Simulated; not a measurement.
**C₃H₇FZn: one molecule under many settings**

How do the results and run time of C₃H₇FZn respond when the settings are drawn wide?

The runs use an electronic-structure code, Gaussian basis; the settings change from run to run.

### 1 The geometry

The geometry comes from an earlier relaxation with PBE0-D4 in a triple-zeta def2 set; it is a stationary point, not always the lowest conformer.

SMILES `C[CH](C)[Zn][F]`, 12 atoms, charge 0, spin multiplicity 1.

Atoms are counted from 1 here; the program's logs count them from 0.

Bond lengths: C1–C2 1.525 Å, C1–H6 1.093 Å, C1–H7 1.094 Å, C1–H8 1.097 Å, C2–C3 1.525 Å, C2–Zn4 1.942 Å, C2–H9 1.096 Å, C3–H10 1.093 Å, C3–H11 1.094 Å, C3–H12 1.097 Å, Zn4–F5 1.759 Å. Angles: C2–C1–H6 112.6°, C2–C1–H7 111.9°, C2–C1–H8 110.4°, H6–C1–H7 107.5°, H6–C1–H8 107.3°, H7–C1–H8 106.8°, C1–C2–C3 111.3°, C1–C2–Zn4 112.1°, C1–C2–H9 108.2°, C3–C2–Zn4 112.1°, C3–C2–H9 108.2°, Zn4–C2–H9 104.6°, C2–C3–H10 112.6°, C2–C3–H11 111.9°, C2–C3–H12 110.4°, H10–C3–H11 107.5°, H10–C3–H12 107.3°, H11–C3–H12 106.8° and more.

Geometry (Å):

| atom | x (Å) | y (Å) | z (Å) |
| --- | --- | --- | --- |
| C1 | -1.2273 | -0.4724 | 0.4512 |
| C2 | 0.0750 | 0.3048 | 0.2879 |
| C3 | 1.2500 | -0.6330 | 0.0301 |
| Zn4 | -0.0662 | 1.6871 | -1.0686 |
| F5 | -0.1937 | 2.9413 | -2.2949 |
| H6 | -2.0726 | 0.1727 | 0.7025 |
| H7 | -1.4912 | -1.0219 | -0.4569 |
| H8 | -1.1314 | -1.2137 | 1.2548 |
| H9 | 0.2687 | 0.8496 | 1.2194 |
| H10 | 2.2048 | -0.1046 | -0.0247 |
| H11 | 1.1291 | -1.1917 | -0.9025 |
| H12 | 1.3316 | -1.3734 | 0.8360 |

### 2 wB97X-V/STO-3G

Set apart from the defaults: unrestricted orbitals, the search for lower states set to off.

The input, in.yaml:

```yaml
crystal:
  periodic: [false, false, false]
  atoms:
    - {symbol: C, position_ang: [-1.227282, -0.472432, 0.451250]}
    - {symbol: C, position_ang: [0.074977, 0.304768, 0.287858]}
    - {symbol: C, position_ang: [1.249976, -0.633043, 0.030051]}
    - {symbol: Zn, position_ang: [-0.066183, 1.687135, -1.068642]}
    - {symbol: F, position_ang: [-0.193714, 2.941278, -2.294907]}
    - {symbol: H, position_ang: [-2.072613, 0.172743, 0.702478]}
    - {symbol: H, position_ang: [-1.491206, -1.021883, -0.456933]}
    - {symbol: H, position_ang: [-1.131391, -1.213701, 1.254768]}
    - {symbol: H, position_ang: [0.268689, 0.849576, 1.219427]}
    - {symbol: H, position_ang: [2.204796, -0.104586, -0.024732]}
    - {symbol: H, position_ang: [1.129121, -1.191733, -0.902476]}
    - {symbol: H, position_ang: [1.331629, -1.373422, 0.835959]}
basis:
  gaussian: {orbitals: STO-3G}
magnetization: {spin_polarized: true, initial_magnetization: 0}
hamiltonian: {xc: {name: wB97X-V}}
scf: {lower_state_search: off}
```

Started as:

```bash
dft run in.yaml --threads 4 --pin off --events-out ev --progress --plain --max-ram 11315MiB
```

Log:

```text
Functional definition: wB97X-V
  name "wB97X-V"
  cite "Mardirossian & Head-Gordon, Phys. Chem. Chem. Phys. 16, 9904 (2014) doi:10.1039/C3CP54374A"
  cite "Becke, J. Chem. Phys. 107, 8554 (1997) doi:10.1063/1.475007"
  cite "Vydrov & Van Voorhis, J. Chem. Phys. 133, 244103 (2010) doi:10.1063/1.3521275"
  parameter omega = 0.3/bohr
  parameter cx = 0.167
  parameter cx1 = 0.603
  parameter cx2 = 1.194
  parameter css0 = 0.556
  parameter css1 = -0.257
  parameter cos0 = 1.219
  parameter cos1 = -1.850
  parameter b = 6.0
  parameter c = 0.01
  exchange = spin_sum(e_x_unif_sr(omega)*poly(b97_u_x, 1 - cx, cx1, cx2)) + cx*exact_x_sr(omega) + exact_x_lr(omega)
  correlation = spin_sum(e_c_pw_same_spin*poly(b97_u_same, css0, css1))
      + integral(e_c_pw_opposite_spin*poly(b97_u_opposite, cos0, cos1)) + vv10(b, c)
these checks for a lower state are left out or cut short: stability, starts, cluster_reference, orbital_swaps, neighbouring_geometries, increment
543 factors; integrals over basis functions are off by at most 4.6e-4 eV
195 factors; integrals over basis functions are off by at most 1.5e-6 eV
mean field evaluation 1: about -52799.9988 eV, gradient 1.9e2 eV
mean field evaluation 2: about -53274.5004 eV, gradient 1.1e2 eV
mean field evaluation 4: about -53033.7277 eV, gradient 3.1e2 eV
mean field evaluation 8: about -53332.2865 eV, gradient 1.3e2 eV
mean field evaluation 16: about -53713.1968 eV, gradient 1.7e0 eV
mean field evaluation 32: about -53714.6046 eV, gradient 2.5e-2 eV
mean field -53714.60959878 eV, -1973.9754936851 hartree, gradient 2.2e-6 eV, S^2 1.148852; 0 other end points of the search recorded, 0 dependent functions left out
reference -53714.60959774 eV, -1973.9754936469 hartree; 32, 32 occupied and 13, 13 virtual orbitals, 543 factors
Total energy: -53714.60959774 eV, -1973.9754936469 hartree
Checks for a lower state left out: stability, starts, cluster_reference, orbital_swaps, neighbouring_geometries, increment
```

Wall time 54 s (4 threads of Arm Neoverse V2, shared host); peak memory 0.28 GiB.

⟨S²⟩ 1.149. The spin excess of 1.15 shows a contaminated determinant.

### 3 B3LYP/def2-SVP

Set apart from the defaults: atoms shaken by 0.08 Å, D3(BJ) dispersion, high accuracy, the search for lower states set to full.

The input, in.yaml:

```yaml
crystal:
  periodic: [false, false, false]
  atoms:
    - {symbol: C, position_ang: [-1.363972, -0.447623, 0.507877]}
    - {symbol: C, position_ang: [0.029683, 0.101231, 0.231107]}
    - {symbol: C, position_ang: [1.195029, -0.659253, 0.134960]}
    - {symbol: Zn, position_ang: [-0.027222, 1.799496, -1.047755]}
    - {symbol: F, position_ang: [-0.310742, 3.032852, -2.313466]}
    - {symbol: H, position_ang: [-2.059209, 0.113949, 0.741639]}
    - {symbol: H, position_ang: [-1.420839, -1.040852, -0.468618]}
    - {symbol: H, position_ang: [-1.209642, -1.304077, 1.394822]}
    - {symbol: H, position_ang: [0.321549, 0.859628, 1.194549]}
    - {symbol: H, position_ang: [2.268520, -0.096456, -0.051728]}
    - {symbol: H, position_ang: [0.960711, -1.399999, -0.934229]}
    - {symbol: H, position_ang: [1.359271, -1.284165, 0.684866]}
basis:
  gaussian: {orbitals: def2-SVP}
hamiltonian: {xc: {name: B3LYP}, dispersion: d3bj}
accuracy: high
scf: {lower_state_search: full}
output: {forces: true}
```

Same command.

Log:

```text
Functional definition: B3LYP
  name "B3LYP"
  cite "Stephens, Devlin, Chabalowski & Frisch, J. Phys. Chem. 98, 11623 (1994) doi:10.1021/j100096a001"
  cite "Becke, Phys. Rev. A 38, 3098 (1988) doi:10.1103/PhysRevA.38.3098"
  cite "Lee, Yang & Parr, Phys. Rev. B 37, 785 (1988) doi:10.1103/PhysRevB.37.785"
  cite "Vosko, Wilk & Nusair, Can. J. Phys. 58, 1200 (1980) doi:10.1139/p80-159"
  parameter a0 = 0.2
  parameter ax = 0.72
  parameter ac = 0.81
  exchange = (1 - a0 - ax)*slater_x + ax*b88_x + a0*exact_x
  correlation = (1 - ac)*vwn_rpa_c + ac*lyp_c
2811 factors; integrals over basis functions are off by at most 2.6e-8 eV
mean field evaluation 1: about -54331.8750 eV, gradient 8.3e1 eV
mean field evaluation 2: about -54332.1548 eV, gradient 8.3e1 eV
mean field evaluation 4: about -54347.2885 eV, gradient 1.4e1 eV
mean field evaluation 8: about -54347.6919 eV, gradient 7.3e-1 eV
mean field evaluation 16: about -54347.7052 eV, gradient 2.3e-4 eV
mean field evaluation 32: about -54346.9690 eV, gradient 1.8e1 eV
mean field evaluation 64: about -54347.7009 eV, gradient 1.3e0 eV
mean field -54347.70518774 eV, -1997.2413274517 hartree, gradient 2.8e-8 eV, S^2 0.000000; 2 other end points of the search recorded, 0 dependent functions left out
the calculation of the forces begins
reference -54347.70523670 eV, -1997.2413292509 hartree; 32, 32 occupied and 90, 90 virtual orbitals, 2811 factors
Total energy: -54348.10994348 eV, -1997.2562019508 hartree
Atom 0 at    -1.363972    -0.447623     0.507877 Å, force     9.876790   -10.098740    -2.286776 eV/Å
Atom 1 at     0.029683     0.101231     0.231107 Å, force    -1.902177     8.213532     3.790952 eV/Å
Atom 2 at     1.195029    -0.659253     0.134960 Å, force     0.937679     8.826718   -16.738282 eV/Å
Atom 3 at    -0.027222     1.799496    -1.047755 Å, force    -0.355653    -1.079252    -0.101533 eV/Å
Atom 4 at    -0.310742     3.032852    -2.313466 Å, force     0.199906    -0.311717     0.582245 eV/Å
Atom 5 at    -2.059209     0.113949     0.741639 Å, force    -7.296713     6.241274     2.066696 eV/Å
Atom 6 at    -1.420839    -1.040852    -0.468618 Å, force    -1.406927     0.271657     1.162862 eV/Å
Atom 7 at    -1.209642    -1.304077     1.394822 Å, force    -0.702331     1.906896    -1.975944 eV/Å
Atom 8 at     0.321549     0.859628     1.194549 Å, force    -0.931902    -1.442999    -1.650482 eV/Å
Atom 9 at     2.268520    -0.096456    -0.051728 Å, force    -2.754285    -1.057524     0.254537 eV/Å
Atom 10 at     0.960711    -1.399999    -0.934229 Å, force     1.226172     1.646004     2.338928 eV/Å
Atom 11 at     1.359271    -1.284165     0.684866 Å, force     3.109442   -13.115848    12.556799 eV/Å
Dipole moment:     0.117901    -0.317099     0.493430 e Å
```

Wall time 9.5 s (4 threads of Arm Neoverse V2, shared host); peak memory 0.62 GiB.

Largest force 18.946 eV/Å, dipole 2.87 D.

### 4 RPA/pcseg-2

This run has charge +1, multiplicity 2, density fitting with def2-universal-jkfit.

The input, in.yaml:

```yaml
crystal:
  periodic: [false, false, false]
  atoms:
    - {symbol: C, position_ang: [-1.227282, -0.472432, 0.451250]}
    - {symbol: C, position_ang: [0.074977, 0.304768, 0.287858]}
    - {symbol: C, position_ang: [1.249976, -0.633043, 0.030051]}
    - {symbol: Zn, position_ang: [-0.066183, 1.687135, -1.068642]}
    - {symbol: F, position_ang: [-0.193714, 2.941278, -2.294907]}
    - {symbol: H, position_ang: [-2.072613, 0.172743, 0.702478]}
    - {symbol: H, position_ang: [-1.491206, -1.021883, -0.456933]}
    - {symbol: H, position_ang: [-1.131391, -1.213701, 1.254768]}
    - {symbol: H, position_ang: [0.268689, 0.849576, 1.219427]}
    - {symbol: H, position_ang: [2.204796, -0.104586, -0.024732]}
    - {symbol: H, position_ang: [1.129121, -1.191733, -0.902476]}
    - {symbol: H, position_ang: [1.331629, -1.373422, 0.835959]}
basis:
  gaussian: {orbitals: pcseg-2, fitting: {mean_field: def2-universal-jkfit}}
total_charge: 1
magnetization: {spin_polarized: true, initial_magnetization: 1}
hamiltonian: {xc: {name: HF}}
correlation: {method: rpa}
```

The command is unchanged.

Log:

```text
Functional definition: HF
  name "HF"
  cite "Fock, Z. Phys. 61, 126 (1930) doi:10.1007/BF01340294"
  parent pbe
  exchange = exact_x
  correlation = 0
692 factors; integrals over basis functions are off by at most 1.0e0 eV
mean field evaluation 1: about -54270.2831 eV, gradient 4.6e1 eV
mean field evaluation 2: about -54275.4070 eV, gradient 3.3e1 eV
mean field evaluation 4: about -54278.7053 eV, gradient 2.6e0 eV
mean field evaluation 8: about -54278.7923 eV, gradient 1.0e-2 eV
mean field evaluation 16: about -54276.5139 eV, gradient 7.0e-3 eV
mean field -54278.79225153 eV, -1994.7088237569 hartree, gradient 2.8e-6 eV, S^2 0.759445; 2 other end points of the search recorded, 0 dependent functions left out
9 core orbitals not correlated: weight in the atoms' cores, before any rotation towards them, 1.000 or more for the frozen orbitals, at most 0.000 for the correlated occupied ones
reference -54278.79225153 eV, -1994.7088237569 hartree; 23, 22 occupied and 242, 243 virtual orbitals, 692 factors
Total energy: -54322.15459314 eV, -1996.3023604192 hartree
```

Run time: 9 s. Hardware: 4 threads of Arm Neoverse V2, shared host; peak memory 0.64 GiB.

⟨S²⟩ 0.759.

### 5 B2PLYP/aug-pcseg-2

This run has the search for lower states set to off.

Edit in.yaml of step 4 so:

```diff
@@ -16,6 +16,5 @@
 basis:
-  gaussian: {orbitals: pcseg-2, fitting: {mean_field: def2-universal-jkfit}}
-total_charge: 1
-magnetization: {spin_polarized: true, initial_magnetization: 1}
-hamiltonian: {xc: {name: HF}}
-correlation: {method: rpa}
+  gaussian: {orbitals: aug-pcseg-2}
+hamiltonian: {xc: {name: B2PLYP}}
+scf: {lower_state_search: off}
+output: {forces: true}
```

Same command.

Log:

```text
Functional definition: B2PLYP
  name "B2PLYP"
  cite "Grimme, J. Chem. Phys. 124, 034108 (2006) doi:10.1063/1.2148954"
  cite "Becke, Phys. Rev. A 38, 3098 (1988) doi:10.1103/PhysRevA.38.3098"
  cite "Lee, Yang & Parr, Phys. Rev. B 37, 785 (1988) doi:10.1103/PhysRevB.37.785"
  parameter a = 0.53
  parameter c = 0.27
  exchange = (1 - a)*b88_x + a*exact_x
  correlation = (1 - c)*lyp_c + c*(mp2_os + mp2_ss)
these checks for a lower state are left out or cut short: starts, cluster_reference, orbital_swaps, neighbouring_geometries, increment
2725 factors; integrals over basis functions are off by at most 9.7e-4 eV
mean field evaluation 1: about -54331.9093 eV, gradient 7.3e1 eV
mean field evaluation 2: about -54332.0583 eV, gradient 7.3e1 eV
mean field evaluation 4: about -54342.4731 eV, gradient 1.2e1 eV
mean field evaluation 8: about -54342.6279 eV, gradient 1.3e0 eV
mean field evaluation 16: about -54342.6302 eV, gradient 3.9e-4 eV
mean field -54342.63016579 eV, -1997.0548238350 hartree, gradient 3.4e-6 eV, S^2 0.000000; 0 other end points of the search recorded, 0 dependent functions left out
9 core orbitals not correlated: weight in the atoms' cores, before any rotation towards them, 1.000 or more for the frozen orbitals, at most 0.000 for the correlated occupied ones
reference -54342.63037984 eV, -1997.0548317014 hartree; 23, 23 occupied and 394, 394 virtual orbitals, 2725 factors
second order -48.64786049 eV of doubles, -0.00000000 eV of singles
the calculation of the forces begins
Total energy: -54355.76530218 eV, -1997.5375311939 hartree
Atom 0 at    -1.227282    -0.472432     0.451250 Å, force    -0.251075    -0.161416     0.043554 eV/Å
Atom 1 at     0.074977     0.304768     0.287858 Å, force     0.039663     0.173807     0.168237 eV/Å
Atom 2 at     1.249976    -0.633043     0.030051 Å, force     0.229194    -0.192561    -0.038142 eV/Å
Atom 3 at    -0.066183     1.687135    -1.068642 Å, force    -0.008678     0.077445    -0.080266 eV/Å
Atom 4 at    -0.193714     2.941278    -2.294907 Å, force     0.001258    -0.009944     0.010709 eV/Å
Atom 5 at    -2.072613     0.172743     0.702478 Å, force     0.086567    -0.068656    -0.027986 eV/Å
Atom 6 at    -1.491206    -1.021883    -0.456933 Å, force     0.031027     0.065116     0.090679 eV/Å
Atom 7 at    -1.131391    -1.213701     1.254768 Å, force    -0.009146     0.084587    -0.083781 eV/Å
Atom 8 at     0.268689     0.849576     1.219427 Å, force    -0.020568    -0.062825    -0.097023 eV/Å
Atom 9 at     2.204796    -0.104586    -0.024732 Å, force    -0.098840    -0.056636     0.003509 eV/Å
Atom 10 at     1.129121    -1.191733    -0.902476 Å, force     0.008960     0.066540     0.094416 eV/Å
Atom 11 at     1.331629    -1.373422     0.835959 Å, force    -0.008362     0.084542    -0.083905 eV/Å
Dipole moment:     0.048136    -0.448698     0.453451 e Å
Checks for a lower state left out: starts, cluster_reference, orbital_swaps, neighbouring_geometries, increment
```

Wall time 79 s (4 threads of Arm Neoverse V2, shared host); peak memory 2.9 GiB.

Largest force 0.302 eV/Å, dipole 3.07 D.

[end of part 1 of 2]
